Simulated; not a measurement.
# InH₃ (triplet): SPW92, PBE, r2SCAN, PBE0, B3LYP over vertical spin and charge gaps and displaced geometries, def2-TZVPP

How well do these functionals follow the top wave-function level for InH₃ (triplet) over vertical spin and charge gaps and displaced geometries?

Program: an electronic-structure code, Gaussian basis. Level of theory: def2-TZVPP, all electrons in the functionals. These are calculated values, not measurements.

The runs, in order: SPW92, PBE, r2SCAN, PBE0, B3LYP, at charge 0, triplet; charge 0, singlet; charge 0, quintet; charge 1, doublet; charge 1, quartet; displaced geometry v1; displaced geometry v2 (not every functional at every point).

25 further runs of the same task are left out: 6 for a known fault of the program, 7 that didn't finish, 12 set aside as unsound or not needed.

## Step 1: What is computed

The geometry is a PBE0/def2-TZVP stationary point (not a proven minimum). No spin-orbit coupling is included. Elements past krypton take def2 core potentials.

4 atoms, charge 0, spin multiplicity 3.

Atoms are counted from 1 here; the program's logs count them from 0.

Bond lengths: In1–H2 1.760 Å, H3–H4 0.769 Å.

No dispersion term is added. B3LYP takes the VWN-RPA correlation.

The geometry shown and the zero of energy belong to the point charge 0, triplet. The yardstick, UCCSD(T), and other wave-function levels (R restricted, U unrestricted, valence and pair active spaces) come from earlier runs.

## Step 2: SPW92, charge 0, triplet

The input, in.yaml:

```yaml
crystal:
  periodic: [false, false, false]
  atoms:
    - {symbol: In, position_ang: [0.000000, 0.017034, -0.038458]}
    - {symbol: H, position_ang: [0.000000, -1.726316, -0.276632]}
    - {symbol: H, position_ang: [0.384545, -0.107040, 2.328746]}
    - {symbol: H, position_ang: [-0.384545, -0.107040, 2.328746]}
basis:
  gaussian: {orbitals: def2-TZVPP}
magnetization: {spin_polarized: true, initial_magnetization: 2}
hamiltonian: {xc: {name: SPW92}}
```

Run with:

```console
dft run in.yaml --threads 1 --pin off --events-out ev --progress --plain --max-ram 2393MiB
```

Output, shortened:

```text
Functional definition: SPW92
  name "SPW92"
  cite "Dirac, Proc. Camb. Phil. Soc. 26, 376 (1930) doi:10.1017/S0305004100016108"
  cite "Slater, Phys. Rev. 81, 385 (1951) doi:10.1103/PhysRev.81.385"
  cite "Perdew & Wang, Phys. Rev. B 45, 13244 (1992) doi:10.1103/PhysRevB.45.13244"
[...]
565 factors; their error is unknown
[...]
mean field -5209.64581533 eV, -191.4509524886 hartree, gradient 1.2e-5 eV, S^2 2.002504; 0 other end points of the search recorded, 0 dependent functions left out
reference -5209.64585835 eV, -191.4509540695 hartree; 13, 11 occupied and 79, 81 virtual orbitals, 565 factors
Total energy: -5209.64585835 eV, -191.4509540695 hartree
```

Run time: 1.8 s. Hardware: 1 thread of Intel Xeon at 2.50GHz, shared host.

From the report: ⟨S²⟩ of the determinant 2.003 (pure triplet: 2.00).

## Step 3: SPW92, displaced geometry v1

The input, in.yaml:

```yaml
crystal:
  periodic: [false, false, false]
  atoms:
    - {symbol: In, position_ang: [0.000080, 0.016971, -0.037698]}
    - {symbol: H, position_ang: [-0.000753, -1.742522, -0.287025]}
    - {symbol: H, position_ang: [0.431756, -0.063936, 2.275740]}
    - {symbol: H, position_ang: [-0.440111, -0.126750, 2.305543]}
basis:
  gaussian: {orbitals: def2-TZVPP}
magnetization: {spin_polarized: true, initial_magnetization: 2}
hamiltonian: {xc: {name: SPW92}}
```

The command is unchanged.

Output, shortened:

```text
Functional definition: SPW92
  name "SPW92"
  cite "Dirac, Proc. Camb. Phil. Soc. 26, 376 (1930) doi:10.1017/S0305004100016108"
  cite "Slater, Phys. Rev. 81, 385 (1951) doi:10.1103/PhysRev.81.385"
  cite "Perdew & Wang, Phys. Rev. B 45, 13244 (1992) doi:10.1103/PhysRevB.45.13244"
[...]
565 factors; their error is unknown
[...]
mean field -5209.61782494 eV, -191.4499238608 hartree, gradient 2.3e-5 eV, S^2 2.002565; 0 other end points of the search recorded, 0 dependent functions left out
reference -5209.61786814 eV, -191.4499254482 hartree; 13, 11 occupied and 79, 81 virtual orbitals, 565 factors
Total energy: -5209.61786814 eV, -191.4499254482 hartree
```

Wall time 1.9 s (1 thread of Intel Xeon at 2.50GHz, shared host).

From the report: ⟨S²⟩ of the determinant 2.003 (pure triplet: 2.00).

From charge 0, triplet: +0.028 eV.

## Step 4: PBE, charge 0, triplet

The input, in.yaml:

```yaml
crystal:
  periodic: [false, false, false]
  atoms:
    - {symbol: In, position_ang: [0.000000, 0.017034, -0.038458]}
    - {symbol: H, position_ang: [0.000000, -1.726316, -0.276632]}
    - {symbol: H, position_ang: [0.384545, -0.107040, 2.328746]}
    - {symbol: H, position_ang: [-0.384545, -0.107040, 2.328746]}
basis:
  gaussian: {orbitals: def2-TZVPP}
magnetization: {spin_polarized: true, initial_magnetization: 2}
hamiltonian: {xc: {name: PBE}}
output: {orbitals: {seedname: orbitals}}
```

Launched as before.

Output, shortened:

```text
Functional definition: PBE
  name "PBE"
  cite "Perdew, Burke & Ernzerhof, Phys. Rev. Lett. 77, 3865 (1996) doi:10.1103/PhysRevLett.77.3865"
  parent pbe
[...]
565 factors; their error is unknown
[...]
mean field -5219.41835194 eV, -191.8100865849 hartree, gradient 2.6e-5 eV, S^2 2.003925; 0 other end points of the search recorded, 0 dependent functions left out
reference -5219.41840692 eV, -191.8100886056 hartree; 13, 11 occupied and 79, 81 virtual orbitals, 565 factors
Total energy: -5219.41840692 eV, -191.8100886056 hartree
```

It took 3.5 s on 1 thread of Intel Xeon at 2.50GHz, shared host.

From the report: ⟨S²⟩ of the determinant 2.004 (pure triplet: 2.00).

## Step 5: PBE, charge 0, singlet

in.yaml: that of step 4 with these lines changed.

```diff
@@ -9,3 +9,3 @@
   gaussian: {orbitals: def2-TZVPP}
-magnetization: {spin_polarized: true, initial_magnetization: 2}
+magnetization: {spin_polarized: true, initial_magnetization: 0}
 hamiltonian: {xc: {name: PBE}}
```

The command is unchanged.

Output, shortened:

```text
Functional definition: PBE
  name "PBE"
  cite "Perdew, Burke & Ernzerhof, Phys. Rev. Lett. 77, 3865 (1996) doi:10.1103/PhysRevLett.77.3865"
  parent pbe
[...]
565 factors; their error is unknown
[...]
mean field -5221.06880917 eV, -191.8707397694 hartree, gradient 4.7e-5 eV, S^2 0.000000; 1 other end points of the search recorded, 0 dependent functions left out
reference -5221.06885599 eV, -191.8707414901 hartree; 12, 12 occupied and 80, 80 virtual orbitals, 565 factors
Total energy: -5221.06885599 eV, -191.8707414901 hartree
```

Wall time 3.1 s (1 thread of Intel Xeon at 2.50GHz, shared host).

From the report: ⟨S²⟩ of the determinant 0.000 (pure singlet: 0.00).

From charge 0, triplet: -1.650 eV.

## Step 6: PBE, charge 0, quintet

in.yaml: that of step 5 with these lines changed.

```diff
@@ -9,3 +9,3 @@
   gaussian: {orbitals: def2-TZVPP}
-magnetization: {spin_polarized: true, initial_magnetization: 0}
+magnetization: {spin_polarized: true, initial_magnetization: 4}
 hamiltonian: {xc: {name: PBE}}
```

The command is unchanged.

Output, shortened:

```text
Functional definition: PBE
  name "PBE"
  cite "Perdew, Burke & Ernzerhof, Phys. Rev. Lett. 77, 3865 (1996) doi:10.1103/PhysRevLett.77.3865"
  parent pbe
[...]
565 factors; their error is unknown
[...]
mean field -5212.99556305 eV, -191.5740534468 hartree, gradient 3.0e-5 eV, S^2 6.002626; 0 other end points of the search recorded, 0 dependent functions left out
reference -5212.99562216 eV, -191.5740556189 hartree; 14, 10 occupied and 78, 82 virtual orbitals, 565 factors
Total energy: -5212.99562216 eV, -191.5740556189 hartree
```

Run time: 3.2 s. Hardware: 1 thread of Intel Xeon at 2.50GHz, shared host.

From the report: ⟨S²⟩ of the determinant 6.003 (pure quintet: 6.00).

From charge 0, triplet: +6.423 eV.

## Step 7: PBE, charge 1, doublet

in.yaml: that of step 6 with these lines changed.

```diff
@@ -9,3 +9,4 @@
   gaussian: {orbitals: def2-TZVPP}
-magnetization: {spin_polarized: true, initial_magnetization: 4}
+total_charge: 1
+magnetization: {spin_polarized: true, initial_magnetization: 1}
 hamiltonian: {xc: {name: PBE}}
```

The command is unchanged.

Output, shortened:

```text
Functional definition: PBE
  name "PBE"
  cite "Perdew, Burke & Ernzerhof, Phys. Rev. Lett. 77, 3865 (1996) doi:10.1103/PhysRevLett.77.3865"
  parent pbe
[...]
565 factors; their error is unknown
[...]
mean field -5213.43623857 eV, -191.5902479733 hartree, gradient 4.1e-5 eV, S^2 0.756118; 0 other end points of the search recorded, 0 dependent functions left out
reference -5213.43627419 eV, -191.5902492825 hartree; 12, 11 occupied and 80, 81 virtual orbitals, 565 factors
Total energy: -5213.43627419 eV, -191.5902492825 hartree
```

It took 3.5 s on 1 thread of Intel Xeon at 2.50GHz, shared host.

From the report: ⟨S²⟩ of the determinant 0.756 (pure doublet: 0.75).

From charge 0, triplet: +5.982 eV.

## Step 8: PBE, charge 1, quartet

in.yaml: that of step 7 with these lines changed.

```diff
@@ -10,3 +10,3 @@
 total_charge: 1
-magnetization: {spin_polarized: true, initial_magnetization: 1}
+magnetization: {spin_polarized: true, initial_magnetization: 3}
 hamiltonian: {xc: {name: PBE}}
```

Same command.

Output, shortened:

```text
Functional definition: PBE
  name "PBE"
  cite "Perdew, Burke & Ernzerhof, Phys. Rev. Lett. 77, 3865 (1996) doi:10.1103/PhysRevLett.77.3865"
  parent pbe
[...]
565 factors; their error is unknown
[...]
mean field -5207.37356027 eV, -191.3674486554 hartree, gradient 4.9e-5 eV, S^2 3.752305; 3 other end points of the search recorded, 0 dependent functions left out
reference -5207.37361287 eV, -191.3674505883 hartree; 13, 10 occupied and 79, 82 virtual orbitals, 565 factors
Total energy: -5207.37361287 eV, -191.3674505883 hartree
```

Wall time 6.5 s (1 thread of Intel Xeon at 2.50GHz, shared host).

From the report: ⟨S²⟩ of the determinant 3.752 (pure quartet: 3.75).

From charge 0, triplet: +12.045 eV.

## Step 9: PBE, displaced geometry v1

The input, in.yaml:

```yaml
crystal:
  periodic: [false, false, false]
  atoms:
    - {symbol: In, position_ang: [0.000080, 0.016971, -0.037698]}
    - {symbol: H, position_ang: [-0.000753, -1.742522, -0.287025]}
    - {symbol: H, position_ang: [0.431756, -0.063936, 2.275740]}
    - {symbol: H, position_ang: [-0.440111, -0.126750, 2.305543]}
basis:
  gaussian: {orbitals: def2-TZVPP}
magnetization: {spin_polarized: true, initial_magnetization: 2}
hamiltonian: {xc: {name: PBE}}
output: {orbitals: {seedname: orbitals}}
```

The command is unchanged.

Output, shortened:

```text
Functional definition: PBE
  name "PBE"
  cite "Perdew, Burke & Ernzerhof, Phys. Rev. Lett. 77, 3865 (1996) doi:10.1103/PhysRevLett.77.3865"
  parent pbe
[...]
565 factors; their error is unknown
[...]
mean field -5219.32983523 eV, -191.8068336558 hartree, gradient 2.2e-5 eV, S^2 2.004069; 0 other end points of the search recorded, 0 dependent functions left out
reference -5219.32989036 eV, -191.8068356819 hartree; 13, 11 occupied and 79, 81 virtual orbitals, 565 factors
Total energy: -5219.32989036 eV, -191.8068356819 hartree
```

Wall time 3.4 s (1 thread of Intel Xeon at 2.50GHz, shared host).

From the report: ⟨S²⟩ of the determinant 2.004 (pure triplet: 2.00).

From charge 0, triplet: +0.089 eV.

## Step 10: PBE, displaced geometry v2

The input, in.yaml:

```yaml
crystal:
  periodic: [false, false, false]
  atoms:
    - {symbol: In, position_ang: [0.002209, 0.017846, -0.038771]}
    - {symbol: H, position_ang: [-0.162665, -1.717130, -0.265351]}
    - {symbol: H, position_ang: [0.298500, -0.130278, 2.331846]}
    - {symbol: H, position_ang: [-0.387481, -0.185547, 2.350060]}
basis:
  gaussian: {orbitals: def2-TZVPP}
magnetization: {spin_polarized: true, initial_magnetization: 2}
hamiltonian: {xc: {name: PBE}}
output: {orbitals: {seedname: orbitals}}
```

Same command.

Output, shortened:

```text
Functional definition: PBE
  name "PBE"
  cite "Perdew, Burke & Ernzerhof, Phys. Rev. Lett. 77, 3865 (1996) doi:10.1103/PhysRevLett.77.3865"
  parent pbe
[...]
565 factors; their error is unknown
[...]
mean field -5219.28332152 eV, -191.8051243087 hartree, gradient 2.6e-5 eV, S^2 2.003921; 1 other end points of the search recorded, 0 dependent functions left out
reference -5219.28337640 eV, -191.8051263254 hartree; 13, 11 occupied and 79, 81 virtual orbitals, 565 factors
Total energy: -5219.28337640 eV, -191.8051263254 hartree
```

Run time: 3.9 s. Hardware: 1 thread of Intel Xeon at 2.50GHz, shared host.

From the report: ⟨S²⟩ of the determinant 2.004 (pure triplet: 2.00).

From charge 0, triplet: +0.135 eV.

## Step 11: r2SCAN, charge 0, triplet

The input, in.yaml:

```yaml
crystal:
  periodic: [false, false, false]
  atoms:
    - {symbol: In, position_ang: [0.000000, 0.017034, -0.038458]}
    - {symbol: H, position_ang: [0.000000, -1.726316, -0.276632]}
    - {symbol: H, position_ang: [0.384545, -0.107040, 2.328746]}
    - {symbol: H, position_ang: [-0.384545, -0.107040, 2.328746]}
basis:
  gaussian: {orbitals: def2-TZVPP}
magnetization: {spin_polarized: true, initial_magnetization: 2}
hamiltonian: {xc: {name: r2SCAN}}
```

Same command.

Output, shortened:

```text
Functional definition: r2SCAN
  name "r2SCAN"
  cite "Furness, Kaplan, Ning, Perdew & Sun, J. Phys. Chem. Lett. 11, 8208 (2020) doi:10.1021/acs.jpclett.0c02405"
  cite "Furness, Kaplan, Ning, Perdew & Sun, J. Phys. Chem. Lett. 11, 9248 (2020) doi:10.1021/acs.jpclett.0c03077"
  parent r2scan
[...]
565 factors; their error is unknown
[...]
mean field -5221.52618343 eV, -191.8875479634 hartree, gradient 3.2e-5 eV, S^2 2.009398; 0 other end points of the search recorded, 0 dependent functions left out
reference -5221.52620940 eV, -191.8875489180 hartree; 13, 11 occupied and 79, 81 virtual orbitals, 565 factors
Total energy: -5221.52620940 eV, -191.8875489180 hartree
```

Wall time 6 s (1 thread of Intel Xeon at 2.50GHz, shared host).

From the report: ⟨S²⟩ of the determinant 2.009 (pure triplet: 2.00).

## Step 12: r2SCAN, charge 0, singlet

in.yaml: that of step 11 with these lines changed.

```diff
@@ -9,3 +9,4 @@
   gaussian: {orbitals: def2-TZVPP}
-magnetization: {spin_polarized: true, initial_magnetization: 2}
+magnetization: {spin_polarized: true, initial_magnetization: 0}
 hamiltonian: {xc: {name: r2SCAN}}
+output: {forces: true}
```

The command is unchanged.

Output, shortened:

```text
Functional definition: r2SCAN
  name "r2SCAN"
  cite "Furness, Kaplan, Ning, Perdew & Sun, J. Phys. Chem. Lett. 11, 8208 (2020) doi:10.1021/acs.jpclett.0c02405"
  cite "Furness, Kaplan, Ning, Perdew & Sun, J. Phys. Chem. Lett. 11, 9248 (2020) doi:10.1021/acs.jpclett.0c03077"
  parent r2scan
[...]
565 factors; their error is unknown
[...]
Total energy: -5223.00418252 eV, -191.9418634283 hartree
Atom 0 at     0.000000     0.017034    -0.038458 Å, force    -0.000000     1.054614    -0.859343 eV/Å
Atom 1 at     0.000000    -1.726316    -0.276632 Å, force     0.000000    -0.824271     0.149652 eV/Å
Atom 2 at     0.384545    -0.107040     2.328746 Å, force    -0.834767    -0.115172     0.354846 eV/Å
Atom 3 at    -0.384545    -0.107040     2.328746 Å, force     0.834767    -0.115172     0.354846 eV/Å
Dipole moment:    -0.000000     0.054181     0.273653 e Å
```

It took 5.5 s on 1 thread of Intel Xeon at 2.50GHz, shared host.

From the report: ⟨S²⟩ of the determinant 0.000 (pure singlet: 0.00).

From charge 0, triplet: -1.478 eV.

## Step 13: r2SCAN, charge 0, quintet

in.yaml: that of step 12 with these lines changed.

```diff
@@ -9,3 +9,3 @@
   gaussian: {orbitals: def2-TZVPP}
-magnetization: {spin_polarized: true, initial_magnetization: 0}
+magnetization: {spin_polarized: true, initial_magnetization: 4}
 hamiltonian: {xc: {name: r2SCAN}}
```

Launched as before.

Output:

```text
Functional definition: r2SCAN
  name "r2SCAN"
  cite "Furness, Kaplan, Ning, Perdew & Sun, J. Phys. Chem. Lett. 11, 8208 (2020) doi:10.1021/acs.jpclett.0c02405"
  cite "Furness, Kaplan, Ning, Perdew & Sun, J. Phys. Chem. Lett. 11, 9248 (2020) doi:10.1021/acs.jpclett.0c03077"
  parent r2scan
  parameter k0 = 0.174
  parameter k1 = 0.065
  parameter a1 = 4.9479
  exchange = r2scan_x(k0 = k0, k1 = k1, a1 = a1)
  correlation = r2scan_c
565 factors; their error is unknown
mean field evaluation 1: about -5214.3826 eV, gradient 1.0e1 eV
mean field evaluation 2: about -5212.1970 eV, gradient 1.8e1 eV
mean field evaluation 4: about -5215.2909 eV, gradient 1.4e0 eV
mean field evaluation 8: about -5215.3011 eV, gradient 4.4e-2 eV
mean field evaluation 16: about -5215.3011 eV, gradient 5.6e-5 eV
mean field -5215.30113175 eV, -191.6587815336 hartree, gradient 5.6e-5 eV, S^2 6.005507; 0 other end points of the search recorded, 0 dependent functions left out
the calculation of the forces begins
reference -5215.30116268 eV, -191.6587826705 hartree; 14, 10 occupied and 78, 82 virtual orbitals, 565 factors
Total energy: -5215.30116268 eV, -191.6587826705 hartree
Atom 0 at     0.000000     0.017034    -0.038458 Å, force    -0.000000     2.463308    -0.724297 eV/Å
Atom 1 at     0.000000    -1.726316    -0.276632 Å, force    -0.000000    -2.359300    -0.250473 eV/Å
Atom 2 at     0.384545    -0.107040     2.328746 Å, force    -0.111664    -0.052004     0.487385 eV/Å
Atom 3 at    -0.384545    -0.107040     2.328746 Å, force     0.111664    -0.052004     0.487385 eV/Å
Dipole moment:    -0.000000    -0.247870     0.303195 e Å
```

Wall time 7 s (1 thread of Intel Xeon at 2.50GHz, shared host).

From the report: ⟨S²⟩ of the determinant 6.006 (pure quintet: 6.00).

From charge 0, triplet: +6.225 eV.

## Step 14: r2SCAN, charge 1, doublet

in.yaml: that of step 13 with these lines changed.

```diff
@@ -9,4 +9,4 @@
   gaussian: {orbitals: def2-TZVPP}
-magnetization: {spin_polarized: true, initial_magnetization: 4}
+total_charge: 1
+magnetization: {spin_polarized: true, initial_magnetization: 1}
 hamiltonian: {xc: {name: r2SCAN}}
-output: {forces: true}
```

Same command.

Output, shortened:

```text
Functional definition: r2SCAN
  name "r2SCAN"
  cite "Furness, Kaplan, Ning, Perdew & Sun, J. Phys. Chem. Lett. 11, 8208 (2020) doi:10.1021/acs.jpclett.0c02405"
  cite "Furness, Kaplan, Ning, Perdew & Sun, J. Phys. Chem. Lett. 11, 9248 (2020) doi:10.1021/acs.jpclett.0c03077"
  parent r2scan
[...]
565 factors; their error is unknown
[...]
mean field -5215.43629298 eV, -191.6637486172 hartree, gradient 3.9e-5 eV, S^2 0.765804; 0 other end points of the search recorded, 0 dependent functions left out
reference -5215.43630518 eV, -191.6637490658 hartree; 12, 11 occupied and 80, 81 virtual orbitals, 565 factors
Total energy: -5215.43630518 eV, -191.6637490658 hartree
```

Wall time 6.5 s (1 thread of Intel Xeon at 2.50GHz, shared host).

From the report: ⟨S²⟩ of the determinant 0.766 (pure doublet: 0.75).

From charge 0, triplet: +6.090 eV.

## Step 15: r2SCAN, charge 1, quartet

in.yaml: that of step 14 with these lines changed.

```diff
@@ -10,3 +10,4 @@
 total_charge: 1
-magnetization: {spin_polarized: true, initial_magnetization: 1}
+magnetization: {spin_polarized: true, initial_magnetization: 3}
 hamiltonian: {xc: {name: r2SCAN}}
+output: {forces: true}
```

The command is unchanged.

Output:

```text
Functional definition: r2SCAN
  name "r2SCAN"
  cite "Furness, Kaplan, Ning, Perdew & Sun, J. Phys. Chem. Lett. 11, 8208 (2020) doi:10.1021/acs.jpclett.0c02405"
  cite "Furness, Kaplan, Ning, Perdew & Sun, J. Phys. Chem. Lett. 11, 9248 (2020) doi:10.1021/acs.jpclett.0c03077"
  parent r2scan
  parameter k0 = 0.174
  parameter k1 = 0.065
  parameter a1 = 4.9479
  exchange = r2scan_x(k0 = k0, k1 = k1, a1 = a1)
  correlation = r2scan_c
565 factors; their error is unknown
mean field evaluation 1: about -5207.4035 eV, gradient 1.5e1 eV
mean field evaluation 2: about -5200.0960 eV, gradient 3.0e1 eV
mean field evaluation 4: about -5209.5578 eV, gradient 1.9e0 eV
mean field evaluation 8: about -5209.5937 eV, gradient 4.7e-2 eV
mean field evaluation 16: about -5209.5891 eV, gradient 3.3e-5 eV
mean field evaluation 32: about -5208.4858 eV, gradient 3.5e0 eV
mean field -5209.58911958 eV, -191.4488689583 hartree, gradient 3.3e-5 eV, S^2 3.754333; 4 other end points of the search recorded, 0 dependent functions left out
the calculation of the forces begins
reference -5209.58913821 eV, -191.4488696428 hartree; 13, 10 occupied and 79, 82 virtual orbitals, 565 factors
Total energy: -5209.58913821 eV, -191.4488696428 hartree
Atom 0 at     0.000000     0.017034    -0.038458 Å, force    -0.000000     2.982272     0.954585 eV/Å
Atom 1 at     0.000000    -1.726316    -0.276632 Å, force    -0.000000    -2.881074    -0.202684 eV/Å
Atom 2 at     0.384545    -0.107040     2.328746 Å, force     0.668416    -0.050599    -0.375951 eV/Å
Atom 3 at    -0.384545    -0.107040     2.328746 Å, force    -0.668416    -0.050599    -0.375951 eV/Å
Dipole moment:    -0.000000    -0.348935     0.224124 e Å
```

Run time: 13 s. Hardware: 1 thread of Intel Xeon at 2.50GHz, shared host.

From the report: ⟨S²⟩ of the determinant 3.754 (pure quartet: 3.75).

From charge 0, triplet: +11.937 eV.

(Continued in part 2 of 3.)
